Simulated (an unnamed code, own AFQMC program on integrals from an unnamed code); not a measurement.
# GeHO (doublet): AFQMC on the coupled-cluster ladder at angle O2–Ge1–H3 = 112.9°, cc-pVDZ, part 2 of 2

unnamed code, Gaussian basis, and an in-house AFQMC program on its integrals; all values are calculated; cc-pVDZ, frozen cores. The steps go on from the part before.

## (9) CCSDT(Q) on UHF

in.yaml reads:

```yaml
crystal:
  periodic: [false, false, false]
  atoms:
    - {symbol: Ge, position_ang: [0.000000, -0.040516, 0.285357]}
    - {symbol: O, position_ang: [0.000000, 0.097280, -1.360296]}
    - {symbol: H, position_ang: [0.000000, 1.375714, 1.027442]}
basis:
  gaussian: {orbitals: cc-pVDZ}
magnetization: {spin_polarized: true, initial_magnetization: 1}
correlation: {method: ccsdt_q, electrons: outside_noble_gas}
```

The run is started by

```bash
> dft run in.yaml --threads 1 --pin off --events-out ev --progress --plain --max-ram 1382MiB
```

Standard output:

```text
Functional definition: HF
  name "HF"
  cite "Fock, Z. Phys. 61, 126 (1930) doi:10.1007/BF01340294"
  parent pbe
  exchange = exact_x
  correlation = 0
865 factors; integrals over basis functions are off by at most 1.9e-7 eV
mean field evaluation 1: about -58518.2623 eV, gradient 3.3e1 eV
mean field evaluation 2: about -58518.2842 eV, gradient 3.3e1 eV
mean field evaluation 4: about -58523.4350 eV, gradient 2.7e0 eV
mean field evaluation 8: about -58523.6530 eV, gradient 8.1e-1 eV
mean field evaluation 16: about -58523.8868 eV, gradient 1.2e-2 eV
mean field evaluation 32: about -58523.8320 eV, gradient 5.9e-1 eV
mean field evaluation 64: about -58523.5007 eV, gradient 1.8e-3 eV
mean field evaluation 96: about -58523.8848 eV, gradient 8.0e-2 eV
mean field evaluation 128: about -58520.2093 eV, gradient 1.2e1 eV
mean field evaluation 160: about -58523.8863 eV, gradient 1.3e-1 eV
mean field evaluation 192: about -58518.2949 eV, gradient 1.2e1 eV
mean field evaluation 224: about -58522.3032 eV, gradient 3.9e-1 eV
mean field evaluation 256: about -58521.6148 eV, gradient 2.1e-3 eV
mean field evaluation 288: about -58518.1840 eV, gradient 1.7e1 eV
mean field evaluation 320: about -58521.2595 eV, gradient 6.1e-2 eV
mean field evaluation 352: about -58523.4990 eV, gradient 1.2e-1 eV
mean field evaluation 384: about -58520.0185 eV, gradient 1.2e1 eV
mean field evaluation 416: about -58522.3107 eV, gradient 5.5e-3 eV
mean field evaluation 448: about -58521.5979 eV, gradient 1.6e0 eV
mean field evaluation 480: about -58521.3255 eV, gradient 2.1e0 eV
mean field evaluation 512: about -58521.3671 eV, gradient 2.5e0 eV
mean field evaluation 544: about -58517.1293 eV, gradient 4.2e-3 eV
mean field evaluation 576: about -58517.0305 eV, gradient 6.1e-1 eV
mean field evaluation 608: about -58516.7013 eV, gradient 1.2e-3 eV
mean field evaluation 640: about -58518.4775 eV, gradient 9.9e0 eV
mean field evaluation 672: about -58523.5323 eV, gradient 1.3e0 eV
mean field evaluation 704: about -58522.3106 eV, gradient 3.6e-2 eV
mean field evaluation 736: about -58522.7512 eV, gradient 5.2e0 eV
mean field evaluation 768: about -58521.1935 eV, gradient 6.2e-2 eV
mean field evaluation 800: about -58520.8884 eV, gradient 5.1e0 eV
mean field evaluation 832: about -58523.4784 eV, gradient 1.3e0 eV
mean field -58523.88684548 eV, -2150.7131726560 hartree, gradient 5.0e-6 eV, S^2 0.803076; 18 other end points of the search recorded, 0 dependent functions left out
determinant -58523.88684548 eV, -2150.7131726560 hartree, with singles and doubles -58531.37986643 eV, -2150.9885360973 hartree
determinant -58523.50066375 eV, -2150.6989807393 hartree, with singles and doubles -58531.28230653 eV, -2150.9849508370 hartree
determinant -58523.46204347 eV, -2150.6975614701 hartree, with singles and doubles -58531.37096899 eV, -2150.9882091221 hartree
determinant -58522.64304159 eV, -2150.6674637062 hartree, with singles and doubles -58529.21530490 eV, -2150.9089899282 hartree
determinant -58522.31072869 eV, -2150.6552514326 hartree, with singles and doubles -58528.70865971 eV, -2150.8903710607 hartree
determinant -58521.61475351 eV, -2150.6296748161 hartree, with singles and doubles -58528.42883855 eV, -2150.8800878229 hartree
determinant -58521.25969379 eV, -2150.6166266124 hartree, with singles and doubles -58527.58642054 eV, -2150.8491295320 hartree
determinant -58521.19364806 eV, -2150.6141994765 hartree, with singles and doubles -58527.56740181 eV, -2150.8484306066 hartree
determinant -58520.53749233 eV, -2150.5900861980 hartree, with singles and doubles -58528.68295656 eV, -2150.8894264874 hartree
determinant -58523.88684548 eV, -2150.7131726560 hartree, with singles and doubles -58531.42834312 eV, -2150.9903175828 hartree
determinant -58523.50066375 eV, -2150.6989807393 hartree, with singles and doubles -58531.36575910 eV, -2150.9880176623 hartree
determinant -58523.46204347 eV, -2150.6975614701 hartree, with singles and doubles -58531.38499119 eV, -2150.9887244284 hartree
15 core orbitals not correlated: weight in the atoms' cores, before any rotation towards them, 0.978 or more for the frozen orbitals, at most 0.023 for the correlated occupied ones
reference -58523.88684548 eV, -2150.7131726560 hartree; 6, 5 occupied and 25, 26 virtual orbitals, 865 factors
second order -6.40381149 eV of doubles, -0.00000000 eV of singles
cycle   1  -6.71322072 eV  change   -3.1e-1 eV  update   1.3e-1
cycle   2  -7.17865233 eV  change   -4.7e-1 eV  update   6.9e-2
cycle   3  -7.57882414 eV  change   -4.0e-1 eV  update   6.2e-2
cycle   4  -7.66223094 eV  change   -8.3e-2 eV  update   4.4e-2
cycle   5  -7.79007799 eV  change   -1.3e-1 eV  update   3.6e-2
cycle   6  -7.87965262 eV  change   -9.0e-2 eV  update   1.9e-2
cycle   7  -7.88517967 eV  change   -5.5e-3 eV  update   9.2e-3
cycle   8  -7.89006713 eV  change   -4.9e-3 eV  update   5.4e-3
cycle   9  -7.89779644 eV  change   -7.7e-3 eV  update   3.5e-3
cycle  10  -7.89487596 eV  change    2.9e-3 eV  update   2.0e-3
cycle  11  -7.89857349 eV  change   -3.7e-3 eV  update   1.1e-3
cycle  12  -7.89727362 eV  change    1.3e-3 eV  update   5.6e-4
cycle  13  -7.89741788 eV  change   -1.4e-4 eV  update   3.0e-4
cycle  14  -7.89747854 eV  change   -6.1e-5 eV  update   1.7e-4
cycle  15  -7.89776932 eV  change   -2.9e-4 eV  update   1.2e-4
cycle  16  -7.89797944 eV  change   -2.1e-4 eV  update   7.4e-5
cycle  17  -7.89796760 eV  change    1.2e-5 eV  update   3.7e-5
cycle  18  -7.89790646 eV  change    6.1e-5 eV  update   2.2e-5
cycle  19  -7.89786985 eV  change    3.7e-5 eV  update   1.3e-5
cycle  20  -7.89785702 eV  change    1.3e-5 eV  update   7.0e-6
cycle  21  -7.89785807 eV  change   -1.1e-6 eV  update   5.2e-6
cycle  22  -7.89786463 eV  change   -6.6e-6 eV  update   3.8e-6
cycle  23  -7.89786897 eV  change   -4.3e-6 eV  update   2.5e-6
cycle  24  -7.89787067 eV  change   -1.7e-6 eV  update   1.2e-6
cycle  25  -7.89786995 eV  change    7.2e-7 eV  update   7.7e-7
perturbative correction -0.06753572 eV, -0.0024818920 hartree
Total energy: -58531.85225115 eV, -2151.0058959152 hartree
```

It took 27 s on 1 thread of Arm Neoverse V2, shared host; peak memory 0.26 GiB.

From the report: ⟨S²⟩ of the determinant 0.803 (pure doublet: 0.75); correlation -7.9654 eV; T1 0.105; largest double amplitude 0.14.

## (10) Phaseless AFQMC, CISD trial on UHF

It reads the integrals that the CCSD(T) run on this determinant wrote.

The run is started by

```bash
> afqmc ham --method phaseless --trial cisd --walkers 60 --populations 1 --least-time 40 --time-step 0.005 --steps-per-block 50 --equilibration-blocks 28 --max-blocks 300 --target-error 0.0004 --factor-cut 1e-05 --start spin_pure --seed 1740 --release-times 0.24,0.51,0.99,1.62,2.4 --release-step 0.03 --release-every 4 --taylor-order 6
```

Standard output:

```text
orbitals 31  electrons 6 5  factors 239 of 503
reference energy -2150.71316695 Eh
CCSD correlation -0.27714420 Eh in 18 cycles, weight of the determinant in the CISD state 0.7171
energy of the start -2150.988652 Eh
 block  time / (1/Eh)  mean weight  energy / Eh
     1     0.250  0.9978  -2150.985207
     2     0.500  1.0005  -2150.992419
     3     0.750  1.0009  -2150.994781
     4     1.000  0.9982  -2150.996235
     5     1.250  0.9993  -2150.993649
     6     1.500  1.0004  -2151.002895
     7     1.750  0.9982  -2150.997880
     8     2.000  1.0001  -2150.993157
     9     2.250  0.9975  -2150.996893
    10     2.500  0.9957  -2150.992230
    17     4.250  1.0000  -2150.994414
    25     6.250  0.9998  -2151.001360
    33     8.250  1.0031  -2151.003568
    41    10.250  0.9968  -2151.016057
    49    12.250  1.0009  -2150.997687
    57    14.250  1.0008  -2151.000454
    65    16.250  1.0043  -2150.999313
    73    18.250  0.9986  -2151.003776
    81    20.250  0.9995  -2150.995115
    89    22.250  0.9988  -2150.992577
    97    24.250  1.0014  -2151.002793
   105    26.250  0.9978  -2150.996233
   113    28.250  1.0000  -2150.994151
   121    30.250  0.9988  -2151.014064
   129    32.250  1.0010  -2151.007391
   137    34.250  0.9963  -2151.030801
   145    36.250  1.0013  -2150.994884
   153    38.250  1.0008  -2150.995941
   161    40.250  0.9993  -2150.998591
   169    42.250  0.9969  -2151.020437
   177    44.250  0.9977  -2150.996775
   185    46.250  1.0003  -2150.987818
   193    48.250  0.9986  -2150.989943
   201    50.250  0.9997  -2151.002323
   209    52.250  0.9988  -2151.010746
   217    54.250  1.0054  -2150.994791
   225    56.250  0.9986  -2150.997050
   233    58.250  1.0004  -2150.996077
   241    60.250  1.0014  -2150.989187
   249    62.250  0.9983  -2150.999751
   257    64.250  1.0016  -2151.024286
   265    66.250  0.9969  -2151.003418
   273    68.250  0.9966  -2150.980071
   281    70.250  0.9995  -2150.998567
   289    72.250  1.0001  -2151.016711
   297    74.250  0.9982  -2151.005005
   305    76.250  1.0008  -2150.998618
   313    78.250  0.9932  -2150.994756
   321    80.250  1.0021  -2151.000455
blocks merged  error / Eh  count
     1  0.000581  300
     2  0.000694  150
     4  0.000777  75
     8  0.000905  37
    16  0.001019  18
    32  0.001056  9
released: time / (1/Eh)  energy / Eh  error  mean overlap
  0.24  -2151.003142  0.000960  0.9816
  0.51  -2151.001960  0.000986  0.9781
  0.99  -2151.003927  0.001062  0.9835
  1.62  -2151.004665  0.001222  0.9706
  2.40  -2151.005256  0.001617  0.9709
energy -2151.002064 +/- 0.001019 Eh
```

Hardware: 1 thread of Arm Neoverse V2, shared host.

Energy -58531.7480 ± 0.0277 eV. Caveats: constraint bias not in the error; error above the target.

## (11) Phaseless AFQMC, single-determinant trial on UHF

It reads the integrals that the CCSD(T) run on this determinant wrote.

The run is started by

```bash
> afqmc ham --method phaseless --trial hf --walkers 120 --populations 1 --least-time 40 --time-step 0.005 --steps-per-block 20 --equilibration-blocks 112 --max-blocks 600 --target-error 0.0012000000000000001 --factor-cut 1e-05 --start spin_pure --seed 6268 --taylor-order 6
```

Standard output:

```text
orbitals 31  electrons 6 5  factors 239 of 503
reference energy -2150.71316695 Eh
CCSD correlation -0.27714420 Eh in 18 cycles, weight of the determinant in the CISD state 0.7171
energy of the start -2150.714348 Eh
 block  time / (1/Eh)  mean weight  energy / Eh
     1     0.100  1.0020  -2150.793743
     2     0.200  1.0046  -2150.846814
     3     0.300  1.0023  -2150.871021
     4     0.400  1.0017  -2150.902510
     5     0.500  0.9978  -2150.911249
     6     0.600  1.0002  -2150.916461
     7     0.700  1.0003  -2150.928586
     8     0.800  1.0013  -2150.950939
     9     0.900  1.0039  -2150.934642
    10     1.000  0.9965  -2150.941229
    18     1.800  0.9989  -2150.969090
    35     3.500  0.9992  -2150.931341
    52     5.200  0.9995  -2151.010052
    69     6.900  1.0005  -2151.007021
    86     8.600  1.0009  -2150.961358
   103    10.300  1.0025  -2151.020119
   120    12.000  1.0009  -2150.996006
   137    13.700  0.9987  -2150.965421
   154    15.400  0.9995  -2150.972930
   171    17.100  0.9979  -2151.002782
   188    18.800  1.0003  -2150.963067
   205    20.500  1.0015  -2150.983540
   222    22.200  1.0008  -2150.976811
   239    23.900  1.0027  -2151.013359
   256    25.600  1.0010  -2151.009440
   273    27.300  1.0003  -2150.997859
   290    29.000  0.9998  -2150.995545
   307    30.700  0.9982  -2150.977355
   324    32.400  0.9973  -2150.992535
   341    34.100  0.9990  -2150.983866
   358    35.800  1.0008  -2150.995733
   375    37.500  0.9969  -2150.998754
   392    39.200  0.9999  -2150.965748
   409    40.900  0.9984  -2151.033265
   426    42.600  1.0007  -2151.011553
   443    44.300  0.9992  -2151.013914
   460    46.000  0.9999  -2150.995304
   477    47.700  1.0005  -2150.962616
   494    49.400  1.0002  -2151.018061
   511    51.100  1.0011  -2150.987801
   528    52.800  0.9975  -2150.978321
   545    54.500  1.0025  -2151.014131
   562    56.200  0.9996  -2151.027694
   579    57.900  1.0008  -2150.993572
   596    59.600  0.9986  -2151.014927
   613    61.300  0.9986  -2150.981280
   630    63.000  1.0020  -2151.035064
   647    64.700  0.9988  -2150.999368
   664    66.400  1.0029  -2150.997546
   681    68.100  0.9992  -2150.991864
   698    69.800  1.0006  -2151.025641
blocks merged  error / Eh  count
     1  0.001188  600
     2  0.001576  300
     4  0.002031  150
     8  0.002542  75
    16  0.003082  37
    32  0.003063  18
    64  0.003707  9
energy -2150.998884 +/- 0.003082 Eh
```

Energy -58531.6614 ± 0.0839 eV. Caveats: constraint bias not in the error; error above the target.

## (12) Free-projection AFQMC, CISD trial on UHF

It reads the integrals that the CCSD(T) run on this determinant wrote.

The run is started by

```bash
> afqmc ham --method free --trial cisd --walkers 60 --time-step 0.03 --max-blocks 80 --target-error 0.0004 --factor-cut 1e-05 --seed 5091 --times 0,0.21,0.42,0.81,1.2,1.8,2.4,3 --taylor-order 8
```

Standard output:

```text
orbitals 31  electrons 6 5  factors 239 of 503
reference energy -2150.71316695 Eh
CCSD correlation -0.27714420 Eh in 18 cycles, weight of the determinant in the CISD state 0.7171
repeat  energy at the last time / Eh  error
    10  -2151.003091  0.002968
    20  -2151.000780  0.002296
    30  -2151.003228  0.002274
    40  -2151.004500  0.002268
    50  -2151.003969  0.001888
    60  -2151.003697  0.001682
    70  -2151.003614  0.001511
    80  -2151.003323  0.001401
time / (1/Eh)  energy / Eh  error  mean overlap
  0.00  -2150.990179  0.000573  1.3956
  0.21  -2150.996377  0.000643  1.3884
  0.42  -2150.999746  0.000699  1.3780
  0.81  -2151.001505  0.000778  1.3849
  1.20  -2151.002173  0.000869  1.4057
  1.80  -2151.002839  0.000963  1.4334
  2.40  -2151.001880  0.001130  1.4458
  3.00  -2151.003323  0.001401  1.4445
energy -2151.003323 +/- 0.001401 Eh
```

Energy -58531.7822 ± 0.0381 eV. The run doesn't count as converged. Caveats: remainder of the start not in the error; error above the target.

## (13) AFQMC on the ladder

On the UHF determinant, counted from CCSDT(Q) (a yardstick, not exact):

| level | energy (eV) | from CCSDT(Q) (kcal/mol) | statistical error (kcal/mol) |
| --- | --- | --- | --- |
| HF | -58523.8867 | +183.69 |  |
| MP2 | -58530.2905 | +36.02 |  |
| CCSD | -58531.4282 | +9.78 |  |
| CCSD(T) | -58531.7036 | +3.43 |  |
| CCSDT(Q) | -58531.8523 | 0.00 |  |
| Phaseless AFQMC, CISD trial, step 0.005, 60 walkers | -58531.7480 | +2.40 | 0.64 |
| Phaseless AFQMC, single-determinant trial, step 0.005, 120 walkers | -58531.6614 | +4.40 | 1.93 |

The functionals' totals stand on their own zeros and serve differences with other points: PBE -58568.343 eV; r2SCAN -58577.587 eV; PBE0 -58569.417 eV; B3LYP -58580.120 eV; wB97M-V -58574.977 eV; B2PLYP -58565.798 eV.

## (14) Outcome

What follows sums up all 2 parts.

| quantity | value |
| --- | --- |
| CCSD(T) on UHF from CCSDT(Q) | +3.43 kcal/mol |
| Phaseless AFQMC, CISD trial on UHF from CCSDT(Q) | +2.40 ± 0.64 kcal/mol |
| Phaseless AFQMC, single-determinant trial on UHF from CCSDT(Q) | +4.40 ± 1.93 kcal/mol |

On UHF the phaseless walk with the CISD trial lies +2.40 kcal/mol from CCSDT(Q), 4 times its error bar. Error bars are statistical and leave out the constraint, the time step and what remains of the start.
